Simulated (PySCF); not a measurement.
**C3H9As: fields and orbitals**

For C3H9As, the scripts below analyse its density (charges, bond critical points, surface potential), see where an electron leaves and enters and measure its response to a uniform field.

Computed with PySCF 2.14.0. Level: levels as typed in each script, gas phase, geometry from GFN2-xTB.

## Step 1: Starting geometry

SMILES `C[As](C)C`, 13 atoms, charge 0, spin multiplicity 1.

Bond lengths: C1–As2 1.975 Å, C1–H5 1.089 Å, C1–H6 1.089 Å, C1–H7 1.089 Å, As2–C3 1.975 Å, As2–C4 1.974 Å, C3–H8 1.089 Å, C3–H9 1.090 Å, C3–H10 1.089 Å, C4–H11 1.089 Å, C4–H12 1.089 Å, C4–H13 1.089 Å. Angles: As2–C1–H5 110.8°, As2–C1–H6 110.3°, As2–C1–H7 110.3°, H5–C1–H6 108.7°, H5–C1–H7 108.7°, H6–C1–H7 108.0°, C1–As2–C3 96.4°, C1–As2–C4 96.5°, C3–As2–C4 96.5°, As2–C3–H8 110.8°, As2–C3–H9 110.2°, As2–C3–H10 110.3°, H8–C3–H9 108.9°, H8–C3–H10 108.7°, H9–C3–H10 108.0°, As2–C4–H11 110.8°, As2–C4–H12 110.3°, As2–C4–H13 110.3° and more.

Geometry (Å):

```
atom    x (Å)    y (Å)    z (Å)
  C1   0.6053  -1.5894   0.5226
 As2  -0.0005   0.0005  -0.4801
  C3   1.0752   1.3171   0.5242
  C4  -1.6786   0.2706   0.5248
  H5   0.5420  -1.4165   1.5959
  H6   1.6369  -1.8260   0.2683
  H7  -0.0105  -2.4521   0.2705
  H8   0.9604   1.1718   1.5973
  H9   0.7630   2.3304   0.2701
 H10   2.1289   1.2168   0.2700
 H11  -1.4958   0.2391   1.5978
 H12  -2.1184   1.2347   0.2725
 H13  -2.3996  -0.5047   0.2716
```

## Step 2: Density, bond paths and surface potential (B3LYP/def2-svpd)

File input.py:

```python
import numpy as np
from pyscf import gto, scf, dft
from pyscf.scf import atom_ks, atom_hf
from scipy.linalg import block_diag

def solve(mol, dm0=None, hcore=None):
    mf = (dft.UKS if mol.spin else dft.RKS)(mol, xc='b3lyp')
    mf.grids.level = 3
    mf = mf.density_fit(auxbasis='def2-universal-jkfit')
    mf.conv_tol, mf.max_cycle = 1e-8, 80
    if hcore is not None:
        mf.get_hcore = lambda *args: hcore
    mf.kernel(dm0)
    if not mf.converged:
        mf = mf.newton().run(mf.mo_coeff, mf.mo_occ, max_cycle=30)
    assert mf.converged, 'SCF not converged'
    return mf

mol = gto.M(atom='''
C      0.60526    -1.58941     0.52264
As    -0.00054     0.00051    -0.48012
C      1.07516     1.31710     0.52421
C     -1.67859     0.27056     0.52480
H      0.54197    -1.41648     1.59593
H      1.63693    -1.82597     0.26832
H     -0.01048    -2.45206     0.27045
H      0.96042     1.17179     1.59733
H      0.76295     2.33045     0.27014
H      2.12886     1.21679     0.26997
H     -1.49577     0.23911     1.59785
H     -2.11842     1.23474     0.27253
H     -2.39963    -0.50465     0.27158
''', basis='def2-svpd', charge=0, spin=0, verbose=4)
mf = solve(mol)
mf.analyze()
# spherically averaged free atoms, for the promolecule
atm = atom_ks.get_atm_nrks(mol, xc='b3lyp')
pro = block_diag(*[(atm[a[0]][2] * atm[a[0]][3]) @ atm[a[0]][2].T for a in mol._atom])
np.savez('result.npz', e=mf.e_tot, c=mf.mo_coeff, occ=mf.mo_occ, eps=mf.mo_energy, pro=pro, dip=mf.dip_moment(verbose=0), s2=mf.spin_square()[0])
```

The run is started by

```sh
$ OMP_NUM_THREADS=1 python input.py
```

## Step 4: Removing and adding an electron (B3LYP/def2-svpd)

input.py: that of step 2 with these lines changed.

```diff
@@ -34,3 +34,12 @@
 mf = solve(mol)
-mf.analyze()
+out = dict(e0=mf.e_tot, dm0=mf.make_rdm1(), c=mf.mo_coeff, occ=mf.mo_occ, eps=mf.mo_energy)
+for name, dq, spin in [('cation', 1, 1)]:
+    ion = mol.copy().set(charge=mol.charge + dq, spin=spin).build()
+    mi = solve(ion)
+    if spin and dq > 0 and mol.nao < 130:
+        c, _, stable, _ = mi.stability(return_status=True)
+        if not stable:
+            mi = solve(ion, mi.make_rdm1(c, mi.mo_occ))
+    print(name, 'vertical energy change / eV', (mi.e_tot - mf.e_tot) * 27.211386)
+    out.update({'e_' + name: mi.e_tot, 'dm_' + name: mi.make_rdm1(), 's2_' + name: mi.spin_square()[0], 'eps_' + name: mi.mo_energy, 'occ_' + name: mi.mo_occ})
 # spherically averaged free atoms, for the promolecule
@@ -38,2 +47,2 @@
 pro = block_diag(*[(atm[a[0]][2] * atm[a[0]][3]) @ atm[a[0]][2].T for a in mol._atom])
-np.savez('result.npz', e=mf.e_tot, c=mf.mo_coeff, occ=mf.mo_occ, eps=mf.mo_energy, pro=pro, dip=mf.dip_moment(verbose=0), s2=mf.spin_square()[0])
+np.savez('result.npz', pro=pro, **out)
```

## Step 6: Response to an electric field (B3LYP/def2-svpd)

input.py: that of step 4 with these lines changed.

```diff
@@ -33,13 +33,10 @@
 ''', basis='def2-svpd', charge=0, spin=0, verbose=4)
+field = np.array([0.004, 0.0, 0.0])  # atomic units
+mol.set_common_orig(mol.atom_charges() @ mol.atom_coords() / mol.atom_charges().sum())
 mf = solve(mol)
-out = dict(e0=mf.e_tot, dm0=mf.make_rdm1(), c=mf.mo_coeff, occ=mf.mo_occ, eps=mf.mo_energy)
-for name, dq, spin in [('cation', 1, 1)]:
-    ion = mol.copy().set(charge=mol.charge + dq, spin=spin).build()
-    mi = solve(ion)
-    if spin and dq > 0 and mol.nao < 130:
-        c, _, stable, _ = mi.stability(return_status=True)
-        if not stable:
-            mi = solve(ion, mi.make_rdm1(c, mi.mo_occ))
-    print(name, 'vertical energy change / eV', (mi.e_tot - mf.e_tot) * 27.211386)
-    out.update({'e_' + name: mi.e_tot, 'dm_' + name: mi.make_rdm1(), 's2_' + name: mi.spin_square()[0], 'eps_' + name: mi.mo_energy, 'occ_' + name: mi.mo_occ})
+out = dict(dm0=mf.make_rdm1(), d0=mf.dip_moment(unit='AU'), e0=mf.e_tot)
+for name, sign in (('p', 1), ('m', -1)):
+    h = mf.get_hcore() + sign * np.einsum('x,xij->ij', field, mol.intor('int1e_r'))
+    mi = solve(mol, mf.make_rdm1(), h)
+    out.update({'dm' + name: mi.make_rdm1(), 'd' + name: mi.dip_moment(unit='AU'), 'e' + name: mi.e_tot})
 # spherically averaged free atoms, for the promolecule
```

(Steps that only read results are left out.)

What does the calculation give? Wanted: dipole moment; HOMO, LUMO; vertical ionisation energy; polarisability along the field.

As calculated:

```
                                        quantity           value
                 dipole moment (B3LYP/def2-svpd)          0.96 D
                    HOMO, LUMO (B3LYP/def2-svpd)  -6.36, 0.49 eV
    vertical ionisation energy (B3LYP/def2-svpd)         8.66 eV
polarisability along the field (B3LYP/def2-svpd)      75.5 bohr³
```

What this shows: At B3LYP/def2-svpd: The highest Hirshfeld charge is on As2 (+0.21 e), the lowest on C1, C3 and C4 (−0.16 e). Measured dipole moment of C3H9As: 0.86 D (NIST CCCBDB Release 22 (SRD 101), experimental dipoles). This calculation gives 0.96 D (+0.10 D). The geometry is from GFN2-xTB, and vibration is left out. The ionisation energy from two SCF runs, 8.66 eV, lies 2.3 eV above −ε(HOMO) = 6.36 eV of the same level, B3LYP/def2-svpd, since self-interaction lifts this functional's HOMO. The geometry was not optimised at these levels.

**Sources of the measured values.**

NIST CCCBDB Release 22 (SRD 101), experimental dipoles reports, for the gas of C3H9As: dipole moment 0.86 D.

Run times: 3 timed runs behind this (inputs of 13 atoms) needed 25 to 67 s of wall time each, on one thread of Intel Xeon Platinum 8259CL (Skylake/Cascade Lake). The hosts were shared with other jobs, which can slow a run.
